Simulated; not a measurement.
# C₂H₆F₂Hf: single points with varied inputs

How do the results and run time of C₂H₆F₂Hf respond when the settings are drawn wide?

Method: the settings change from run to run; program: unnamed code, Gaussian basis.

## Step 1: The relaxed structure

The structure was relaxed beforehand with PBE0-D4 in a triple-zeta def2 set. Hf takes a core potential in def2 sets; no spin-orbit term is included.

SMILES `[CH3][Hf]([CH3])([F])[F]`, 11 atoms, charge 0, spin multiplicity 1.

Atoms are counted from 1 here; the program's logs count them from 0.

Bond lengths: C1–Hf2 2.208 Å, C1–H6 1.097 Å, C1–H7 1.096 Å, C1–H8 1.097 Å, Hf2–C3 2.208 Å, Hf2–F4 1.905 Å, Hf2–F5 1.905 Å, C3–H9 1.097 Å, C3–H10 1.096 Å, C3–H11 1.097 Å. Angles: Hf2–C1–H6 111.0°, Hf2–C1–H7 113.0°, Hf2–C1–H8 110.7°, H6–C1–H7 107.3°, H6–C1–H8 107.4°, H7–C1–H8 107.3°, C1–Hf2–C3 105.1°, C1–Hf2–F4 108.9°, C1–Hf2–F5 109.0°, C3–Hf2–F4 109.0°, C3–Hf2–F5 108.9°, F4–Hf2–F5 115.5°, Hf2–C3–H9 110.7°, Hf2–C3–H10 113.0°, Hf2–C3–H11 111.0°, H9–C3–H10 107.3°, H9–C3–H11 107.4°, H10–C3–H11 107.3°.

## Step 2: RPA/def2-SVPD

Options: coordinates scaled by 1.25, relativity set to none, correlated electrons set to outside_noble_gas.

The input, in.yaml:

```yaml
crystal:
  periodic: [false, false, false]
  atoms:
    - {symbol: C, position_ang: [-2.093798, 0.712366, 0.419754]}
    - {symbol: Hf, position_ang: [0.265050, 0.526445, -1.001851]}
    - {symbol: C, position_ang: [1.858224, -1.180224, 0.470808]}
    - {symbol: F, position_ang: [-0.185454, -0.468869, -3.117874]}
    - {symbol: F, position_ang: [1.294931, 2.672382, -1.076138]}
    - {symbol: H, position_ang: [-1.877244, 1.252580, 1.660888]}
    - {symbol: H, position_ang: [-3.034140, 1.488937, -0.204004]}
    - {symbol: H, position_ang: [-2.647849, -0.528202, 0.603935]}
    - {symbol: H, position_ang: [2.026902, -0.706385, 1.746311]}
    - {symbol: H, position_ang: [3.105994, -1.346270, -0.069443]}
    - {symbol: H, position_ang: [1.287371, -2.422760, 0.567614]}
basis:
  gaussian: {orbitals: def2-SVPD}
hamiltonian: {xc: {name: HF}, pseudopotentials: {relativity: none}}
correlation: {method: rpa, electrons: outside_noble_gas}
```

Launch:

```bash
dft run in.yaml --threads 4 --pin off --events-out ev --progress --plain --max-ram 10444MiB
```

Standard output:

```text
Functional definition: HF
  name "HF"
  cite "Fock, Z. Phys. 61, 126 (1930) doi:10.1007/BF01340294"
  parent pbe
  exchange = exact_x
  correlation = 0
1652 factors; integrals over basis functions are off by at most 9.3e-4 eV
mean field evaluation 1: about -8839.6927 eV, gradient 5.6e1 eV
mean field evaluation 2: about -8839.7172 eV, gradient 5.6e1 eV
mean field evaluation 4: about -8847.7258 eV, gradient 4.2e0 eV
mean field evaluation 8: about -8847.8772 eV, gradient 7.4e-1 eV
mean field -8847.88026948 eV, -325.1536025947 hartree, gradient 1.8e-6 eV, S^2 0.000000; 0 other end points of the search recorded, 0 dependent functions left out
8 core orbitals not correlated: weight in the atoms' cores, before any rotation towards them, 0.994 or more for the frozen orbitals, at most 0.005 for the correlated occupied ones
reference -8847.88026948 eV, -325.1536025947 hartree; 16, 16 occupied and 145, 145 virtual orbitals, 1652 factors
Total energy: -8873.43704896 eV, -326.0927969174 hartree
```

Run time: 2.7 s. Hardware: 4 threads of Arm Neoverse V2, shared host.

## Step 3: PBE-QIDH/def2-mTZVPP

The input, in.yaml:

```yaml
crystal:
  periodic: [false, false, false]
  atoms:
    - {symbol: C, position_ang: [-1.675039, 0.569893, 0.335804]}
    - {symbol: Hf, position_ang: [0.212040, 0.421156, -0.801481]}
    - {symbol: C, position_ang: [1.486579, -0.944179, 0.376646]}
    - {symbol: F, position_ang: [-0.148363, -0.375095, -2.494299]}
    - {symbol: F, position_ang: [1.035945, 2.137906, -0.860910]}
    - {symbol: H, position_ang: [-1.501795, 1.002064, 1.328711]}
    - {symbol: H, position_ang: [-2.427312, 1.191150, -0.163204]}
    - {symbol: H, position_ang: [-2.118279, -0.422562, 0.483148]}
    - {symbol: H, position_ang: [1.621521, -0.565108, 1.397049]}
    - {symbol: H, position_ang: [2.484796, -1.077016, -0.055554]}
    - {symbol: H, position_ang: [1.029897, -1.938208, 0.454091]}
basis:
  gaussian: {orbitals: def2-mTZVPP}
hamiltonian: {xc: {name: PBE-QIDH}}
```

Same command.

Standard output, shortened:

```text
Functional definition: PBE-QIDH
  name "PBE-QIDH"
  cite "Brémond, Sancho-García, Pérez-Jiménez & Adamo, J. Chem. Phys. 141, 031101 (2014) doi:10.1063/1.4890314"
  cite "Perdew, Burke & Ernzerhof, Phys. Rev. Lett. 77, 3865 (1996) doi:10.1103/PhysRevLett.77.3865"
[...]
1467 factors; integrals over basis functions are off by at most 1.2e-3 eV
[...]
mean field -8896.45448016 eV, -326.9386719124 hartree, gradient 7.4e-6 eV, S^2 0.000000; 0 other end points of the search recorded, 0 dependent functions left out
4 core orbitals not correlated: weight in the atoms' cores, before any rotation towards them, 1.000 or more for the frozen orbitals, at most 0.000 for the correlated occupied ones
reference -8896.45449153 eV, -326.9386723302 hartree; 20, 20 occupied and 128, 128 virtual orbitals, 1467 factors
second order -30.51123249 eV of doubles, -0.00000000 eV of singles
Total energy: -8906.62490236 eV, -327.3124280345 hartree
```

It took 2.5 s on 4 threads of Arm Neoverse V2, shared host.

## Step 4: wB97/def2-TZVP

in.yaml, as its differences from that of step 3:

```diff
@@ -15,3 +15,4 @@
 basis:
-  gaussian: {orbitals: def2-mTZVPP}
-hamiltonian: {xc: {name: PBE-QIDH}}
+  gaussian: {orbitals: def2-TZVP}
+hamiltonian: {xc: {name: wB97}}
+output: {forces: true}
```

Same command.

Standard output, shortened:

```text
Functional definition: wB97
  name "wB97"
  cite "Chai & Head-Gordon, J. Chem. Phys. 128, 084106 (2008) doi:10.1063/1.2834918"
  cite "Becke, J. Chem. Phys. 107, 8554 (1997) doi:10.1063/1.475007"
[...]
  # The coefficients of nought are those of the uniform gas.
[...]
      + integral(e_c_pw_opposite_spin*poly(b97_u_opposite, 1, cos1, cos2, cos3, cos4))
1281 factors; their error is unknown
434 factors; integrals over basis functions are off by at most 1.4e-5 eV
[...]
mean field -8919.71723642 eV, -327.7935624371 hartree, gradient 3.1e-5 eV, S^2 0.000000; 0 other end points of the search recorded, 0 dependent functions left out
[...]
reference -8919.71722433 eV, -327.7935619925 hartree; 24, 24 occupied and 176, 176 virtual orbitals, 1281 factors
Total energy: -8919.71722433 eV, -327.7935619925 hartree
Atom 0 at    -1.675039     0.569893     0.335804 Å, force    -0.024344     0.011789    -0.001732 eV/Å
Atom 1 at     0.212040     0.421156    -0.801481 Å, force    -0.069318    -0.137579     0.261794 eV/Å
Atom 2 at     1.486579    -0.944179     0.376646 Å, force     0.024946    -0.010535    -0.000474 eV/Å
Atom 3 at    -0.148363    -0.375095    -2.494299 Å, force    -0.053704    -0.120036    -0.295306 eV/Å
Atom 4 at     1.035945     2.137906    -0.860910 Å, force     0.139325     0.290129    -0.028598 eV/Å
Atom 5 at    -1.501795     1.002064     1.328711 Å, force    -0.017910    -0.003630     0.004131 eV/Å
Atom 6 at    -2.427312     1.191150    -0.163204 Å, force    -0.015107    -0.003337     0.017263 eV/Å
Atom 7 at    -2.118279    -0.422562     0.483148 Å, force    -0.012665     0.008422     0.010490 eV/Å
Atom 8 at     1.621521    -0.565108     1.397049 Å, force     0.008969    -0.015757     0.003593 eV/Å
Atom 9 at     2.484796    -1.077016    -0.055554 Å, force     0.006146    -0.014618     0.016935 eV/Å
Atom 10 at     1.029897    -1.938208     0.454091 Å, force     0.013663    -0.004849     0.011903 eV/Å
Dipole moment:    -0.052308    -0.103874     0.197779 e Å
```

Run time: 5 s. Hardware: 4 threads of Arm Neoverse V2, shared host.

Largest force 0.323 eV/Å, dipole 1.10 D.

## Step 5: RPBE/def2-TZVP

This run has charge -1, multiplicity 2, a point charge of -1.00 e beside it.

in.yaml, as its differences from that of step 4:

```diff
@@ -15,4 +15,6 @@
 basis:
-  gaussian: {orbitals: def2-TZVP}
-hamiltonian: {xc: {name: wB97}}
+  gaussian: {orbitals: def2-TZVP, point_charges: [{charge: -1.00, position_ang: [5.701, -0.891, -0.953]}]}
+total_charge: -1
+magnetization: {spin_polarized: true, initial_magnetization: 1}
+hamiltonian: {xc: {name: RPBE}}
 output: {forces: true}
```

Same command.

Standard output, shortened:

```text
Functional definition: RPBE
  name "RPBE"
  cite "Hammer, Hansen & Nørskov, Phys. Rev. B 59, 7413 (1999) doi:10.1103/PhysRevB.59.7413"
  cite "Perdew, Burke & Ernzerhof, Phys. Rev. Lett. 77, 3865 (1996) doi:10.1103/PhysRevLett.77.3865"
[...]
1281 factors; their error is unknown
[...]
mean field -8918.64605841 eV, -327.7541973711 hartree, gradient 8.5e-6 eV, S^2 0.750323; 8 other end points of the search recorded, 0 dependent functions left out
[...]
reference -8918.64612420 eV, -327.7541997890 hartree; 25, 24 occupied and 175, 176 virtual orbitals, 1281 factors
Total energy: -8918.64612420 eV, -327.7541997890 hartree
Atom 0 at    -1.675039     0.569893     0.335804 Å, force    -0.096123    -0.027144     0.125208 eV/Å
Atom 1 at     0.212040     0.421156    -0.801481 Å, force    -0.559712     0.079452     0.316296 eV/Å
Atom 2 at     1.486579    -0.944179     0.376646 Å, force     0.040786    -0.070220    -0.012216 eV/Å
Atom 3 at    -0.148363    -0.375095    -2.494299 Å, force    -0.035969    -0.488456    -0.951356 eV/Å
Atom 4 at     1.035945     2.137906    -0.860910 Å, force     0.538429     0.817776    -0.048547 eV/Å
Atom 5 at    -1.501795     1.002064     1.328711 Å, force     0.140515     0.242265     0.520162 eV/Å
Atom 6 at    -2.427312     1.191150    -0.163204 Å, force    -0.177893     0.220630    -0.240462 eV/Å
Atom 7 at    -2.118279    -0.422562     0.483148 Å, force    -0.205226    -0.553870     0.042465 eV/Å
Atom 8 at     1.621521    -0.565108     1.397049 Å, force     0.025155     0.184540     0.381526 eV/Å
Atom 9 at     2.484796    -1.077016    -0.055554 Å, force     0.390018     0.035341    -0.151450 eV/Å
Atom 10 at     1.029897    -1.938208     0.454091 Å, force    -0.254977    -0.365895     0.022126 eV/Å
Dipole moment:     0.936007    -0.309805    -0.021480 e Å
```

Wall time 11 s (4 threads of Arm Neoverse V2, shared host); peak memory 0.58 GiB.

Largest force 1.070 eV/Å, ⟨S²⟩ 0.750.

## Step 6: wB97/def2-TZVPP

Set apart from the defaults: charge +1, multiplicity 2.

in.yaml, as its differences from that of step 5:

```diff
@@ -15,6 +15,6 @@
 basis:
-  gaussian: {orbitals: def2-TZVP, point_charges: [{charge: -1.00, position_ang: [5.701, -0.891, -0.953]}]}
-total_charge: -1
+  gaussian: {orbitals: def2-TZVPP}
+total_charge: 1
 magnetization: {spin_polarized: true, initial_magnetization: 1}
-hamiltonian: {xc: {name: RPBE}}
+hamiltonian: {xc: {name: wB97}}
 output: {forces: true}
```

The command is unchanged.

Standard output, shortened:

```text
Functional definition: wB97
  name "wB97"
  cite "Chai & Head-Gordon, J. Chem. Phys. 128, 084106 (2008) doi:10.1063/1.2834918"
  cite "Becke, J. Chem. Phys. 107, 8554 (1997) doi:10.1063/1.475007"
[...]
  # The coefficients of nought are those of the uniform gas.
[...]
      + integral(e_c_pw_opposite_spin*poly(b97_u_opposite, 1, cos1, cos2, cos3, cos4))
1384 factors; their error is unknown
456 factors; integrals over basis functions are off by at most 1.9e-5 eV
[...]
mean field -8909.65588697 eV, -327.4238146644 hartree, gradient 4.2e-6 eV, S^2 0.762060; 3 other end points of the search recorded, 0 dependent functions left out
[...]
reference -8909.65587549 eV, -327.4238142426 hartree; 24, 23 occupied and 240, 241 virtual orbitals, 1384 factors
Total energy: -8909.65587549 eV, -327.4238142426 hartree
Atom 0 at    -1.675039     0.569893     0.335804 Å, force    -3.829798     0.320631     2.267388 eV/Å
Atom 1 at     0.212040     0.421156    -0.801481 Å, force     1.954339     0.275886    -1.839327 eV/Å
Atom 2 at     1.486579    -0.944179     0.376646 Å, force     0.358638    -0.377825     0.311305 eV/Å
Atom 3 at    -0.148363    -0.375095    -2.494299 Å, force     0.193080     0.456264     1.010998 eV/Å
Atom 4 at     1.035945     2.137906    -0.860910 Å, force    -0.497080    -1.008682     0.059283 eV/Å
Atom 5 at    -1.501795     1.002064     1.328711 Å, force     0.940347     0.147923    -0.163520 eV/Å
Atom 6 at    -2.427312     1.191150    -0.163204 Å, force     0.552256     0.179681    -0.705921 eV/Å
Atom 7 at    -2.118279    -0.422562     0.483148 Å, force     0.683838    -0.444055    -0.516872 eV/Å
Atom 8 at     1.621521    -0.565108     1.397049 Å, force    -0.087145     0.222971    -0.079719 eV/Å
Atom 9 at     2.484796    -1.077016    -0.055554 Å, force    -0.108461     0.157447    -0.155808 eV/Å
Atom 10 at     1.029897    -1.938208     0.454091 Å, force    -0.160011     0.069759    -0.187807 eV/Å
Dipole moment:    -0.759281    -0.270968     0.966669 e Å
```

Run time: 46 s. Hardware: 4 threads of Arm Neoverse V2, shared host; peak memory 1.3 GiB.

Largest force 4.462 eV/Å, ⟨S²⟩ 0.762.

## Step 7: r2SCAN/def2-TZVPP

Options: finite nuclei, D4 dispersion, high accuracy.

in.yaml, as its differences from that of step 6:

```diff
@@ -15,6 +15,4 @@
 basis:
-  gaussian: {orbitals: def2-TZVPP}
-total_charge: 1
-magnetization: {spin_polarized: true, initial_magnetization: 1}
-hamiltonian: {xc: {name: wB97}}
-output: {forces: true}
+  gaussian: {orbitals: def2-TZVPP, nuclear_model: gaussian}
+hamiltonian: {xc: {name: r2SCAN}, dispersion: d4}
+accuracy: high
```

Same command.

Standard output:

```text
Functional definition: r2SCAN
  name "r2SCAN"
  cite "Furness, Kaplan, Ning, Perdew & Sun, J. Phys. Chem. Lett. 11, 8208 (2020) doi:10.1021/acs.jpclett.0c02405"
  cite "Furness, Kaplan, Ning, Perdew & Sun, J. Phys. Chem. Lett. 11, 9248 (2020) doi:10.1021/acs.jpclett.0c03077"
  parent r2scan
  parameter k0 = 0.174
  parameter k1 = 0.065
  parameter a1 = 4.9479
  exchange = r2scan_x(k0 = k0, k1 = k1, a1 = a1)
  correlation = r2scan_c
4660 factors; integrals over basis functions are off by at most 1.2e-6 eV
mean field evaluation 1: about -8898.2603 eV, gradient 9.9e1 eV
mean field evaluation 2: about -8842.8469 eV, gradient 1.9e2 eV
mean field evaluation 4: about -8917.4560 eV, gradient 1.7e1 eV
mean field evaluation 8: about -8917.9826 eV, gradient 2.9e-1 eV
mean field evaluation 16: about -8917.9828 eV, gradient 4.5e-5 eV
mean field -8917.98278189 eV, -327.7298224086 hartree, gradient 3.2e-8 eV, S^2 0.000000; 0 other end points of the search recorded, 0 dependent functions left out
reference -8917.98278315 eV, -327.7298224550 hartree; 24, 24 occupied and 240, 240 virtual orbitals, 4660 factors
Total energy: -8918.02776276 eV, -327.7314754253 hartree
```

Run time: 17 s. Hardware: 4 threads of Arm Neoverse V2, shared host; peak memory 1.9 GiB.

## Step 8: B97M-V/def2-TZVP

This run has the search for lower states set to off.

in.yaml, as its differences from that of step 7:

```diff
@@ -15,4 +15,4 @@
 basis:
-  gaussian: {orbitals: def2-TZVPP, nuclear_model: gaussian}
-hamiltonian: {xc: {name: r2SCAN}, dispersion: d4}
-accuracy: high
+  gaussian: {orbitals: def2-TZVP}
+hamiltonian: {xc: {name: B97M-V}}
+scf: {lower_state_search: off}
```

The command is unchanged.

Standard output, shortened:

```text
Functional definition: B97M-V
  name "B97M-V"
  cite "Mardirossian & Head-Gordon, J. Chem. Phys. 142, 074111 (2015) doi:10.1063/1.4907719"
  cite "Becke, J. Chem. Phys. 107, 8554 (1997) doi:10.1063/1.475007"
  cite "Vydrov & Van Voorhis, J. Chem. Phys. 133, 244103 (2010) doi:10.1063/1.3521275"
  # Of w^i u^j: cxij and so on, Table III.
[...]
  gx(w, u) = cx00 + cx01*u + cx02*u^2 + (cx10 + cx11*u)*w
  gss(w, u) = css00 + css02*u^2 + css10*w + (css32*w^3 + css42*w^4)*u^2
  gos(w, u) = cos00 + cos01*u + cos03*u^3 + cos10*w + cos32*w^3*u^2
[...]
      + integral(e_c_pw_mod_opposite_spin*gos(b97_w_opposite, b97_u_opposite)) + vv10(b, c)
[...]
1281 factors; their error is unknown
[...]
mean field -8919.05353605 eV, -327.7691718984 hartree, gradient 3.6e-6 eV, S^2 0.000000; 0 other end points of the search recorded, 0 dependent functions left out
reference -8919.05360565 eV, -327.7691744558 hartree; 24, 24 occupied and 176, 176 virtual orbitals, 1281 factors
Total energy: -8919.05360565 eV, -327.7691744558 hartree
Checks for a lower state left out: stability, starts, cluster_reference, orbital_swaps, neighbouring_geometries, increment
```

Run time: 3.8 s. Hardware: 4 threads of Arm Neoverse V2, shared host.

## Step 9: The runs in one table

```tsv
level	charge	multiplicity	geometry	functions	energy (eV)	time
RPA/def2-SVPD	0	1	scaled	169	-8873.437	2.7 s
PBE-QIDH/def2-mTZVPP	0	1	relaxed	152	-8906.625	2.5 s
wB97/def2-TZVP	0	1	relaxed	200	-8919.717	5 s
RPBE/def2-TZVP	-1	2	relaxed, point charge	200	-8918.646	11 s
wB97/def2-TZVPP	1	2	relaxed	264	-8909.656	46 s
r2SCAN/def2-TZVPP	0	1	relaxed	264	-8918.028	17 s
B97M-V/def2-TZVP	0	1	relaxed	200	-8919.054	3.8 s
```

## Step 10: Summary of results

| quantity | value |
| --- | --- |
| runs | 7 |
| quickest | PBE-QIDH/def2-mTZVPP, 2.5 s |
| slowest | wB97/def2-TZVPP, 46 s |
| spread of total energies, same state and geometry | 13.1 eV |

What this shows: wB97/def2-TZVPP took 18 times as long as PBE-QIDH/def2-mTZVPP. The jobs differ in tasks and options as well as level. Total energies at one charge and spin differ by 13 eV between levels, so only differences within one level mean anything. At the PBE0-D4/def2-TZVP geometry and in the same state, runs without warnings or point charges leave forces up to 0.32 eV/Å (wB97/def2-TZVP).
